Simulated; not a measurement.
# KRb2ScF6: a trial structure relaxed, part 3 of 3

Aim: relax KRb2ScF6 from this start, structure reported for this formula (I4/m, No. 87), and see where it ends.

DFT PBE, scalar-relativistic, plane waves, PAW.

## (4) Relaxing cell and atoms

input.yaml

```yaml
crystal:
  lattice:
    - [-3.2059731445, 3.2059731445, 4.6226172395]
    - [3.2059731445, -3.2059731445, 4.6226172395]
    - [3.2059731445, 3.2059731445, -4.6226172395]
  atoms:
    - { symbol: K, position: [0.5, 0.5, 0.0] }
    - { symbol: Rb, position: [0.25, 0.75, 0.5] }
    - { symbol: Rb, position: [0.75, 0.25, 0.5] }
    - { symbol: Sc, position: [0.0, 0.0, 0.0] }
    - { symbol: F, position: [0.2204710089, 0.2204710089, 0.0] }
    - { symbol: F, position: [0.7795289911, 0.7795289911, 0.0] }
    - { symbol: F, position: [0.2738878944, 0.1608402593, 0.4347281537] }
    - { symbol: F, position: [0.1608402593, 0.7261121056, 0.8869523649] }
    - { symbol: F, position: [0.7261121056, 0.8391597407, 0.5652718463] }
    - { symbol: F, position: [0.8391597407, 0.2738878944, 0.1130476351] }
basis:
  ecutwfc: 420
kpoints:
  mp_grid: { grid: [6, 6, 6] }
hamiltonian:
  xc: pbe
scf:
  occupations: { method: gaussian, width: 0.02 }
output:
  forces: true
  stress: true
  eigenvalues: true
relax:
  adjacent_minimum: "off"
  f_tol: 0.01
  max_steps: 80
  cell: { stress_tol: 0.05 }
```

The run is started by

```console
$ dft run input.yaml --threads 1 --pin off --max-ram 2560MiB --backend cpu --events-out ev --progress --plain --runs-dir out
```

What it wrote:

```text
Warning: RAYON_NUM_THREADS=1 ignored (pool sized by the plan → 1); use --threads N
Engine: dft, aarch64-unknown-linux-gnu
Pseudopotentials: kind: paw
Pseudopotential: K, paw, valence charge 9, recommended cutoff 420 eV (normal), K.paw
Pseudopotential: Rb, paw, valence charge 9, recommended cutoff 420 eV (normal), Rb.paw
Pseudopotential: Sc, paw, valence charge 11, recommended cutoff 420 eV (normal), Sc.paw
Pseudopotential: F, paw, valence charge 7, recommended cutoff 420 eV (normal), F.paw
Functional definition: PBE
  parameter kappa = 0.804
  parameter beta = 0.06672455060314922
  exchange = pbe_x(kappa = kappa, mu = beta*pi^2/3)
  correlation = pbe_c(beta = beta)
Crystal: 10 atoms, lattice volume = 190.050 Å³
Basis set: ecut = 420 eV, 3735 PW (Γ), exchange–correlation on 90×90×90 points (8 copies of the dense FFT grid, shifted against one another)
Bands: 50, of which v1, the nominal top of the filled ones, is band 40 counted from 1 (39 counted from 0)
Symmetry: 8 space group operations
Space group: I4/m (ITA 87), of the structure as read, at distance tolerance 5.7e-5 Å
k-points: 36 of 216
Non-local potential: K, projectors of the file, l = 0: 3, l = 1: 2, l = 2: 2
Non-local potential: Rb, projectors of the file, l = 0: 3, l = 1: 2, l = 2: 2
Non-local potential: Sc, projectors of the file, l = 0: 3, l = 1: 2, l = 2: 3, l = 3: 1
Non-local potential: F, projectors of the file, l = 0: 2, l = 1: 2, l = 2: 1
PAW form: soft (Blöchl's): semilocal exchange-correlation on the pseudo side does not see the compensation charge
PAW one-centre angular grid: K, 110 points (default); XC on 64 Gauss nodes
PAW one-centre angular grid: Rb, 110 points (default); XC on 64 Gauss nodes
PAW one-centre angular grid: Sc, 590 points (default); XC on 64 Gauss nodes
PAW one-centre angular grid: F, 110 points (default); XC on 64 Gauss nodes
Initial density: superposition of atomic densities (neutral atoms: chi_scale 0, normalization atom), corrected by the library's trained network
Initial wavefunctions: pseudopotential atomic-orbital guess
Functional: x = pbe(κ = 0.804, μ = 0.2195149727645171), c = pbe(β = 0.06672455060314922)
SCF iter   1: F=—  HF=-15074.903210 eV  |F-HF|=—  |Δ(HF+E_count)|=         —  Δρ=5.43e-4  dr2=3.21e-4  ethr=1.77e-3  ⟨swp⟩=6.9  Hψ=7906  notcnv=0  defer=1
preconditioner: auto → Resta (q_TF=auto, 2.362 Å⁻¹)  ε∞=2.9  [insulator: Δε(μ)=6.550 eV  Ē_g=17.461 eV  σ=0.020 eV  W_gap=1.00  n_scr=50 (ndim 8)  ℏωp=23.8 eV  f_vac=0.145  D(μ)=0.00/eV (n_scr^D=0)  ε∞_Penn≈2.9]
SCF iter   2: F=—  HF=-15074.903665 eV  |F-HF|=—  |Δ(HF+E_count)|=   4.54e-4  Δρ=2.86e-4  dr2=9.58e-5  ethr=4.01e-7  ⟨swp⟩=3.0  Hψ=4150  notcnv=0  defer=133
SCF iter   3: F=—  HF=-15074.904019 eV  |F-HF|=—  |Δ(HF+E_count)|=   3.55e-4  Δρ=1.50e-4  dr2=3.09e-5  ethr=1.20e-7  ⟨swp⟩=2.0  Hψ=2814  notcnv=0  defer=133
SCF iter   4: F=—  HF=-15074.904020 eV  |F-HF|=—  |Δ(HF+E_count)|=   9.39e-7  Δρ=3.20e-5  dr2=2.46e-6  ethr=3.86e-8  ⟨swp⟩=2.1  Hψ=2734  notcnv=0  defer=133
SCF iter   5: F=—  HF=-15074.904021 eV  |F-HF|=—  |Δ(HF+E_count)|=   7.50e-7  Δρ=1.02e-5  dr2=2.50e-7  ethr=3.07e-9  ⟨swp⟩=2.0  Hψ=2487  notcnv=0  defer=133
SCF iter   6: F=-15074.904021 eV  HF=-15074.904021 eV  |F-HF|=1.14e-8  |Δ(HF+E_count)|=   1.91e-7  Δρ=2.91e-6  dr2=1.18e-8  ethr=1.25e-10  ⟨swp⟩=9.8  Hψ=7985  notcnv=0
SCF 1 converged in 6 iterations: F = -15074.904021 eV  dr2 = 1.18e-8
relax step   1: F+E_penalty+E_count = -15074.90402115 eV  Δ(F+E_penalty+E_count) = +0.000e0 eV  max|allowed force component| = 3.799e-3 eV/Å  Δτ_max = 0.0000 Å  P = +0.246 GPa  Ω = 190.050 Å³  (6 SCF iters, dr2 threshold 1.00e-7 eV, accepted)
Crystal: 10 atoms, lattice volume = 191.623 Å³
Basis set: ecut = 420 eV, 3743 PW (Γ), exchange–correlation on 90×90×90 points (8 copies of the dense FFT grid, shifted against one another)
Initial density: handed on by an earlier stage of this run
Initial wavefunctions: those handed on with the density
iter 1 solved again at ethr=1.13e-6 eV; its pass at ethr=3.10e-3 eV (dr2=9.07e-4 eV) is discarded
SCF iter   1: F=—  HF=-15074.901525 eV  |F-HF|=—  |Δ(HF+E_count)|=         —  Δρ=8.19e-4  dr2=1.05e-3  ethr=1.13e-6  ⟨swp⟩=2.1  Hψ=7932  notcnv=0
preconditioner: auto → Resta (q_TF=auto, 2.359 Å⁻¹)  ε∞=2.8  [insulator: Δε(μ)=6.520 eV  Ē_g=17.443 eV  σ=0.020 eV  W_gap=1.00  n_scr=50 (ndim 8)  ℏωp=23.7 eV  f_vac=0.148  D(μ)=0.00/eV (n_scr^D=0)  ε∞_Penn≈2.8]
SCF iter   2: F=—  HF=-15074.901242 eV  |F-HF|=—  |Δ(HF+E_count)|=   2.83e-4  Δρ=4.41e-4  dr2=1.81e-4  ethr=1.13e-6  ⟨swp⟩=2.0  Hψ=2544  notcnv=0
SCF iter   3: F=—  HF=-15074.901272 eV  |F-HF|=—  |Δ(HF+E_count)|=   2.97e-5  Δρ=1.74e-4  dr2=4.78e-5  ethr=2.26e-7  ⟨swp⟩=2.0  Hψ=2448  notcnv=0
SCF iter   4: F=—  HF=-15074.901260 eV  |F-HF|=—  |Δ(HF+E_count)|=   1.22e-5  Δρ=4.35e-5  dr2=3.32e-6  ethr=5.98e-8  ⟨swp⟩=2.0  Hψ=2687  notcnv=0
SCF iter   5: F=-15074.901260 eV  HF=-15074.901260 eV  |F-HF|=6.34e-8  |Δ(HF+E_count)|=   5.43e-7  Δρ=7.47e-6  dr2=6.33e-8  ethr=3.78e-10  ⟨swp⟩=5.1  Hψ=8983  notcnv=0
SCF 2 converged in 5 iterations: F = -15074.901260 eV  dr2 = 6.33e-8
relax step   2: F+E_penalty+E_count = -15074.90126027 eV  Δ(F+E_penalty+E_count) = +2.761e-3 eV  max|allowed force component| = 2.084e-2 eV/Å  Δτ_max = 0.0061 Å  P = -0.039 GPa  Ω = 191.623 Å³  energy of the carried Pulay correction = -3.606e-3 eV  (5 SCF iters, dr2 threshold 3.02e-7 eV, accepted)
Crystal: 10 atoms, lattice volume = 191.242 Å³
iter 1 solved again at ethr=8.92e-8 eV; its pass at ethr=3.10e-3 eV (dr2=7.14e-5 eV) is discarded
SCF iter   1: F=—  HF=-15074.902233 eV  |F-HF|=—  |Δ(HF+E_count)|=         —  Δρ=2.73e-4  dr2=8.61e-5  ethr=8.92e-8  ⟨swp⟩=2.1  Hψ=7555  notcnv=0
preconditioner: auto → Resta (q_TF=auto, 2.359 Å⁻¹)  ε∞=2.9  [insulator: Δε(μ)=6.511 eV  Ē_g=17.435 eV  σ=0.020 eV  W_gap=1.00  n_scr=50 (ndim 8)  ℏωp=23.7 eV  f_vac=0.146  D(μ)=0.00/eV (n_scr^D=0)  ε∞_Penn≈2.9]
SCF iter   2: F=—  HF=-15074.902134 eV  |F-HF|=—  |Δ(HF+E_count)|=   9.89e-5  Δρ=1.38e-4  dr2=1.47e-5  ethr=8.92e-8  ⟨swp⟩=2.0  Hψ=2484  notcnv=0
SCF iter   3: F=—  HF=-15074.902283 eV  |F-HF|=—  |Δ(HF+E_count)|=   1.49e-4  Δρ=5.79e-5  dr2=3.46e-6  ethr=1.84e-8  ⟨swp⟩=2.0  Hψ=2448  notcnv=0
SCF iter   4: F=—  HF=-15074.902282 eV  |F-HF|=—  |Δ(HF+E_count)|=   9.43e-7  Δρ=1.22e-5  dr2=2.20e-7  ethr=4.32e-9  ⟨swp⟩=2.0  Hψ=2742  notcnv=0
SCF iter   5: F=-15074.902282 eV  HF=-15074.902282 eV  |F-HF|=3.57e-9  |Δ(HF+E_count)|=   6.07e-9  Δρ=1.78e-6  dr2=3.45e-9  ethr=3.39e-11  ⟨swp⟩=3.5  Hψ=7420  notcnv=0
SCF 3 converged in 5 iterations: F = -15074.902282 eV  dr2 = 3.45e-9
relax step   3: F+E_penalty+E_count = -15074.90228204 eV  Δ(F+E_penalty+E_count) = -1.022e-3 eV  max|allowed force component| = 3.144e-3 eV/Å  Δτ_max = 0.0019 Å  P = -0.000 GPa  Ω = 191.242 Å³  energy of the carried Pulay correction = -2.734e-3 eV  (5 SCF iters, dr2 threshold 2.71e-8 eV, accepted)
Initial wavefunctions: pseudopotential atomic-orbital guess (no wavefunctions were taken with the density)
iter 1 solved again at ethr=1.97e-8 eV; its pass at ethr=3.10e-3 eV (dr2=1.57e-5 eV) is discarded
SCF iter   1: F=—  HF=-15074.905112 eV  |F-HF|=—  |Δ(HF+E_count)|=         —  Δρ=5.80e-5  dr2=9.17e-7  ethr=1.97e-8  ⟨swp⟩=4.3  Hψ=13989  notcnv=0
preconditioner: auto → Resta (q_TF=auto, 2.359 Å⁻¹)  ε∞=2.8  [insulator: Δε(μ)=6.516 eV  Ē_g=17.436 eV  σ=0.020 eV  W_gap=1.00  n_scr=50 (ndim 8)  ℏωp=23.7 eV  f_vac=0.146  D(μ)=0.00/eV (n_scr^D=0)  ε∞_Penn≈2.8]
SCF iter   2: F=—  HF=-15074.905210 eV  |F-HF|=—  |Δ(HF+E_count)|=   9.73e-5  Δρ=2.53e-5  dr2=3.02e-7  ethr=1.15e-9  ⟨swp⟩=2.0  Hψ=3204  notcnv=0
SCF iter   3: F=—  HF=-15074.905213 eV  |F-HF|=—  |Δ(HF+E_count)|=   3.73e-6  Δρ=1.24e-5  dr2=3.44e-8  ethr=3.78e-10  ⟨swp⟩=2.0  Hψ=2354  notcnv=0
SCF iter   4: F=—  HF=-15074.905214 eV  |F-HF|=—  |Δ(HF+E_count)|=   9.96e-7  Δρ=6.23e-7  dr2=2.74e-10  ethr=4.30e-11  ⟨swp⟩=2.0  Hψ=2988  notcnv=0
SCF iter   5: F=-15074.905214 eV  HF=-15074.905214 eV  |F-HF|=5.46e-12  |Δ(HF+E_count)|=  6.40e-10  Δρ=2.58e-7  dr2=7.47e-11  ethr=1.00e-12  ⟨swp⟩=4.9  Hψ=6362  notcnv=0
SCF 4 converged in 5 iterations: F = -15074.905214 eV  dr2 = 7.47e-11
relax step   4: F+E_penalty+E_count = -15074.90521449 eV  Δ(F+E_penalty+E_count) = -2.932e-3 eV  max|allowed force component| = 3.237e-3 eV/Å  Δτ_max = 0.0000 Å  P = +0.033 GPa  Ω = 191.242 Å³  stress off target by 5.72e-2 GPa  SCF on the basis re-selected at this cell (its energy is not comparable with the rows above)  (5 SCF iters)
basis re-selected at this cell: Δ(F+E_penalty+E_count) = -2.932e-3 eV, ΔP = +0.033 GPa vs the last step (what re-selecting the basis moved, of the pressure what is left beyond the Pulay correction that the steps carried, after the strain that the cell walked since its last selection, with what the two solves' SCF thresholds leave and, on support functions, any second-order correction that the steps lacked; it is no measure of the basis error at this ecutwfc). This SCF's stress stands 5.72e-2 GPa from its target on what of the cell is left free (relax.cell.stress_tol is 5.00e-2 GPa) and its largest allowed force component is 3.24e-3 eV/Å (relax.f_tol is 1.00e-2 eV/Å): not within both, so this SCF does not close the relaxation
Crystal: 10 atoms, lattice volume = 191.387 Å³
iter 1 solved again at ethr=9.13e-9 eV; its pass at ethr=3.10e-3 eV (dr2=7.30e-6 eV) is discarded
SCF iter   1: F=—  HF=-15074.904983 eV  |F-HF|=—  |Δ(HF+E_count)|=         —  Δρ=6.70e-5  dr2=8.22e-6  ethr=9.13e-9  ⟨swp⟩=2.0  Hψ=7530  notcnv=0
preconditioner: auto → Resta (q_TF=auto, 2.359 Å⁻¹)  ε∞=2.8  [insulator: Δε(μ)=6.513 eV  Ē_g=17.434 eV  σ=0.020 eV  W_gap=1.00  n_scr=50 (ndim 8)  ℏωp=23.7 eV  f_vac=0.146  D(μ)=0.00/eV (n_scr^D=0)  ε∞_Penn≈2.8]
SCF iter   2: F=—  HF=-15074.904904 eV  |F-HF|=—  |Δ(HF+E_count)|=   7.81e-5  Δρ=3.77e-5  dr2=1.44e-6  ethr=9.13e-9  ⟨swp⟩=2.0  Hψ=3168  notcnv=0
SCF iter   3: F=—  HF=-15074.904904 eV  |F-HF|=—  |Δ(HF+E_count)|=   3.65e-7  Δρ=1.43e-5  dr2=3.86e-7  ethr=1.80e-9  ⟨swp⟩=2.0  Hψ=2448  notcnv=0
SCF iter   4: F=—  HF=-15074.904904 eV  |F-HF|=—  |Δ(HF+E_count)|=   8.93e-8  Δρ=3.80e-6  dr2=2.70e-8  ethr=4.82e-10  ⟨swp⟩=2.0  Hψ=2658  notcnv=0
SCF iter   5: F=-15074.904904 eV  HF=-15074.904904 eV  |F-HF|=2.40e-10  |Δ(HF+E_count)|=   6.47e-9  Δρ=1.00e-6  dr2=1.35e-9  ethr=1.02e-11  ⟨swp⟩=4.1  Hψ=6087  notcnv=0
SCF 5 converged in 5 iterations: F = -15074.904904 eV  dr2 = 1.35e-9
relax step   5: F+E_penalty+E_count = -15074.90490399 eV  Δ(F+E_penalty+E_count) = +3.105e-4 eV  max|allowed force component| = 1.324e-3 eV/Å  Δτ_max = 0.0004 Å  P = +0.003 GPa  Ω = 191.387 Å³  energy of the carried Pulay correction = -3.307e-4 eV  (5 SCF iters, dr2 threshold 8.17e-9 eV, accepted)
iter 1 solved again at ethr=1.51e-8 eV; its pass at ethr=3.10e-3 eV (dr2=1.21e-5 eV) is discarded
SCF iter   1: F=—  HF=-15074.905204 eV  |F-HF|=—  |Δ(HF+E_count)|=         —  Δρ=1.24e-5  dr2=2.59e-8  ethr=1.51e-8  ⟨swp⟩=4.2  Hψ=13982  notcnv=0
preconditioner: auto → Resta (q_TF=auto, 2.359 Å⁻¹)  ε∞=2.8  [insulator: Δε(μ)=6.512 eV  Ē_g=17.433 eV  σ=0.020 eV  W_gap=1.00  n_scr=50 (ndim 8)  ℏωp=23.7 eV  f_vac=0.146  D(μ)=0.00/eV (n_scr^D=0)  ε∞_Penn≈2.8]
SCF iter   2: F=—  HF=-15074.905290 eV  |F-HF|=—  |Δ(HF+E_count)|=   8.57e-5  Δρ=5.98e-6  dr2=1.05e-8  ethr=3.23e-11  ⟨swp⟩=2.9  Hψ=3368  notcnv=0
SCF iter   3: F=—  HF=-15074.905291 eV  |F-HF|=—  |Δ(HF+E_count)|=   1.36e-6  Δρ=2.90e-6  dr2=1.27e-9  ethr=1.32e-11  ⟨swp⟩=2.0  Hψ=2853  notcnv=0
SCF iter   4: F=-15074.905292 eV  HF=-15074.905292 eV  |F-HF|=5.31e-10  |Δ(HF+E_count)|=   3.95e-7  Δρ=2.04e-7  dr2=6.07e-11  ethr=1.00e-12  ⟨swp⟩=3.5  Hψ=7512  notcnv=0
SCF 6 converged in 4 iterations: F = -15074.905292 eV  dr2 = 6.07e-11
relax step   6: F+E_penalty+E_count = -15074.90529179 eV  Δ(F+E_penalty+E_count) = -3.878e-4 eV  max|allowed force component| = 1.340e-3 eV/Å  Δτ_max = 0.0000 Å  P = +0.005 GPa  Ω = 191.387 Å³  stress off target by 1.62e-2 GPa  SCF on the basis re-selected at this cell (its energy is not comparable with the rows above)  (4 SCF iters)
basis re-selected at this cell: Δ(F+E_penalty+E_count) = -3.878e-4 eV, ΔP = +0.002 GPa vs the last step (what re-selecting the basis moved, of the pressure what is left beyond the Pulay correction that the steps carried, after the strain that the cell walked since its last selection, with what the two solves' SCF thresholds leave and, on support functions, any second-order correction that the steps lacked; it is no measure of the basis error at this ecutwfc). This SCF's stress stands 1.62e-2 GPa from its target on what of the cell is left free (relax.cell.stress_tol is 5.00e-2 GPa) and its largest allowed force component is 1.34e-3 eV/Å (relax.f_tol is 1.00e-2 eV/Å): within both
SCF converged after 4 iterations
Free energy (F): -15074.905292 eV
Harris-Foulkes:  -15074.905292 eV  (|F-HF|=5.31e-10)
Internal energy: -15074.905292 eV  (E = F + TS)
E sigma→0 (E₀):  -15074.905292 eV
Fermi energy:    4.419191 eV
--- Per-component energies (eV) ---
  E_band       = -682.805140
  E_kinetic    = 2144.113480
  E_local      = -6813.435979  (includes V_loc(G=0)·N_el)
  E_nonlocal   = 875.641193
  E_hartree    = 2455.569731
  E_xc         = -985.426509
  E_vxc        = -1189.031447  (∫ρ·V_xc dr)
  E_paw        = -8173.862389  (= ΣΔE_a)
  E_vpaw       = -611.244483  (= ΣTr[D̂ρ^β])
  E_aug_tail   = 0.012487  (compensation charges beyond the density's cutoff)
  E_ewald      = -4577.517305
  E_smearing   = -0.000000  (= −TS)
  E_closure    = 0.000000  (closes the sum)
  Σ components = -15074.905292   (vs F -15074.905292, Δ=0.00e0)
--- Forces (eV/Å), atoms counted from 1 ---
  atom   1  K     -0.00000000     0.00000000    -0.00000000
  atom   2  Rb     0.00000000     0.00000000     0.00000000
  atom   3  Rb    -0.00000000     0.00000000     0.00000000
  atom   4  Sc    -0.00000000     0.00000000     0.00000000
  atom   5  F      0.00000000     0.00000000     0.00133950
  atom   6  F      0.00000000     0.00000000    -0.00133950
  atom   7  F     -0.00001694    -0.00077579    -0.00000000
  atom   8  F      0.00077579    -0.00001694     0.00000000
  atom   9  F      0.00001694     0.00077579     0.00000000
  atom  10  F     -0.00077579     0.00001694     0.00000000
  max |Σ_I F_I| component: 8.67e-19 eV/Å
--- Stress (GPa, compression-positive) ---
       -0.000784      -0.000000       0.000000
        0.000000      -0.000784      -0.000000
        0.000000      -0.000000       0.016165
  P = ⅓ Tr σ = 0.0049 GPa (0.049 kbar)
--- Band table (eV; the first three rows and the last of 36) ---
  k-point 0: bands = ["-44.5595", "-24.3765", "-23.4101", "-23.4061", "-23.4061", "-21.6929", "-21.6650", "-18.1492", "-18.0174", "-18.0079", "-17.7067", "-17.6655", "-17.6655", "-7.9189", "-7.9111", "-7.9111", "-5.9280", "-5.9280", "-5.8135", "-5.7585", "-5.7585", "-5.7468", "-0.5944", "-0.3997", "-0.3776", "-0.0960", "-0.0903", "-0.0903", "0.2590", "0.2590", "0.2603", "0.7094", "0.7851", "0.7851", "0.9433", "0.9619", "0.9619", "1.0541", "1.1176", "1.1176", "7.6750", "8.2678", "8.2678", "8.3161", "9.9735", "10.0730", "10.5163", "10.9463", "10.9854", "10.9854"]
  k-point 1: bands = ["-44.5595", "-24.3766", "-23.4101", "-23.4063", "-23.4059", "-21.6897", "-21.6664", "-18.1554", "-18.0201", "-18.0084", "-17.7075", "-17.6685", "-17.6562", "-7.9187", "-7.9142", "-7.9105", "-5.9136", "-5.8822", "-5.8033", "-5.7773", "-5.7540", "-5.7432", "-0.5658", "-0.3950", "-0.3074", "-0.1585", "-0.0772", "-0.0636", "0.1843", "0.2457", "0.2486", "0.7066", "0.7221", "0.7706", "0.8300", "0.9227", "0.9323", "1.0878", "1.0988", "1.1228", "8.0395", "8.2759", "8.2934", "8.3346", "10.0863", "10.1608", "10.5367", "11.0113", "11.1134", "11.1436"]
  k-point 2: bands = ["-44.5595", "-24.3764", "-23.4102", "-23.4070", "-23.4063", "-21.6832", "-21.6694", "-18.1623", "-18.0183", "-18.0021", "-17.7092", "-17.6762", "-17.6571", "-7.9182", "-7.9104", "-7.9091", "-5.8849", "-5.8174", "-5.7876", "-5.7802", "-5.7450", "-5.7360", "-0.5536", "-0.3964", "-0.3441", "-0.2962", "-0.0509", "-0.0084", "0.1764", "0.2209", "0.2294", "0.6506", "0.6700", "0.7123", "0.7638", "0.8882", "0.8945", "1.0147", "1.1147", "1.1308", "8.2912", "8.3362", "8.3599", "8.9263", "9.9892", "10.3072", "10.5951", "10.6810", "11.1854", "11.5018"]
  k-point 35: bands = ["-44.5595", "-24.3761", "-23.4111", "-23.4062", "-23.4062", "-21.6776", "-21.6752", "-18.1702", "-18.0242", "-17.9921", "-17.7048", "-17.6674", "-17.6674", "-7.9114", "-7.9114", "-7.9110", "-5.8620", "-5.8620", "-5.7707", "-5.7707", "-5.7564", "-5.7019", "-0.4998", "-0.4802", "-0.4652", "-0.2870", "-0.0438", "-0.0438", "0.1911", "0.2253", "0.2253", "0.7103", "0.7426", "0.7505", "0.7505", "0.9499", "0.9499", "0.9569", "0.9569", "1.1395", "8.3190", "8.3537", "8.3537", "9.3688", "9.6250", "10.1480", "10.7113", "10.8839", "11.3282", "11.3798"]
--- Relaxed structure (4 steps of the walk, 4 accepted, 2 SCFs on fresh bases) ---
  F+E_penalty+E_count = -15074.90529179 eV   max|allowed force component| = 1.340e-3 eV/Å   (the final SCF, on the basis selected at the relaxed cell)
  cell:  # Å, volume = 191.3869 Å³
    - [-3.211542135828211, 3.211542135828211, 4.639006392880888]
    - [3.211542135828211, -3.211542135828211, 4.639006392880888]
    - [3.211542135828211, 3.211542135828211, -4.639006392880888]
  atoms:
    - { symbol: K, position: [0.49999999999999994, 0.49999999999999994, -2.5363644444721993e-21] }
    - { symbol: Rb, position: [0.24999999999999994, 0.75, 0.49999999999999994] }
    - { symbol: Rb, position: [0.75, 0.24999999999999994, 0.49999999999999994] }
    - { symbol: Sc, position: [-1.119539953562877e-20, -1.8953965725654342e-21, -2.5363644444717915e-21] }
    - { symbol: F, position: [0.21997703193282767, 0.21997703193282767, -2.5363644444717817e-21] }
    - { symbol: F, position: [0.7800229680671721, 0.7800229680671721, -2.5363644444717968e-21] }
    - { symbol: F, position: [0.2734506940191792, 0.16092401518308966, 0.43437470920226884] }
    - { symbol: F, position: [0.16092401518308957, 0.7265493059808206, 0.8874733211639103] }
    - { symbol: F, position: [0.7265493059808206, 0.83907598481691, 0.565625290797731] }
    - { symbol: F, position: [0.8390759848169103, 0.2734506940191792, 0.11252667883608952] }
```

Wall time 1.8 min (1 thread of Arm Neoverse V2, shared host); peak memory 0.59 GiB.

Relaxation path:

```
step  E - E(step 1) (eV/cell)  largest force component (eV/Å)  pressure (GPa)  volume (Å³)
   1                   0.0000                          0.0038            0.25       190.05
   2                   0.0028                          0.0208           -0.04       191.62
   3                   0.0017                          0.0031            0.00       191.24
   4                  -0.0012                          0.0032            0.03       191.24
   5                  -0.0009                          0.0013            0.00       191.39
   6                  -0.0013                          0.0013            0.00       191.39
```

Step 1 is the start. Steps 4, 6 each repeat the geometry before them on a plane-wave basis chosen anew, so the energy can jump there without any move. The walk judges its steps with a correction for the finite basis (Pulay term) that this column leaves out, so accepted steps can climb here and lower ones be refused.

Lengths and angles in the start's conventional setting:

|  | before | after | change |
| --- | --- | --- | --- |
| a (Å) | 6.412 | 6.423 | +0.2 % |
| b (Å) | 6.412 | 6.423 | +0.2 % |
| c (Å) | 9.245 | 9.278 | +0.4 % |
| volume (Å³/atom) | 19.00 | 19.14 | +0.7 % |
| shortest distance (Å) | 2.037 | 2.038 | +0.1 % |
| space group (0.01 Å) | I4/m | I4/m | same |

The run keeps the 8 symmetry operations of the start, so it could not have lowered the symmetry.

## (5) Results

What follows sums up all 3 parts. Changes of volume or cell count from the first structure of part 1.

Formation energies count from the elements, computed with the same settings in runs not shown here.

```
                          quantity                                                                      value
               cell (conventional)  a = 6.423 Å, b = 6.423 Å, c = 9.278 Å, α = 90.00°, β = 90.00°, γ = 90.00°
                       space group                                                              I4/m (No. 87)
                            volume                                                              19.14 Å³/atom
                   gap on the mesh                                                                    6.51 eV
formation energy from the elements                                                             -3.305 eV/atom
```

The space group stayed I4/m, and from the first guess the volume went from 18.27 to 19.14 Å³/atom. With -3.31 eV/atom it lies under the elements, which doesn't yet make it stable against other compounds of them.

These are semilocal Kohn-Sham gaps, which aren't the measured quantity. Such gaps usually fall short of the measured ones.
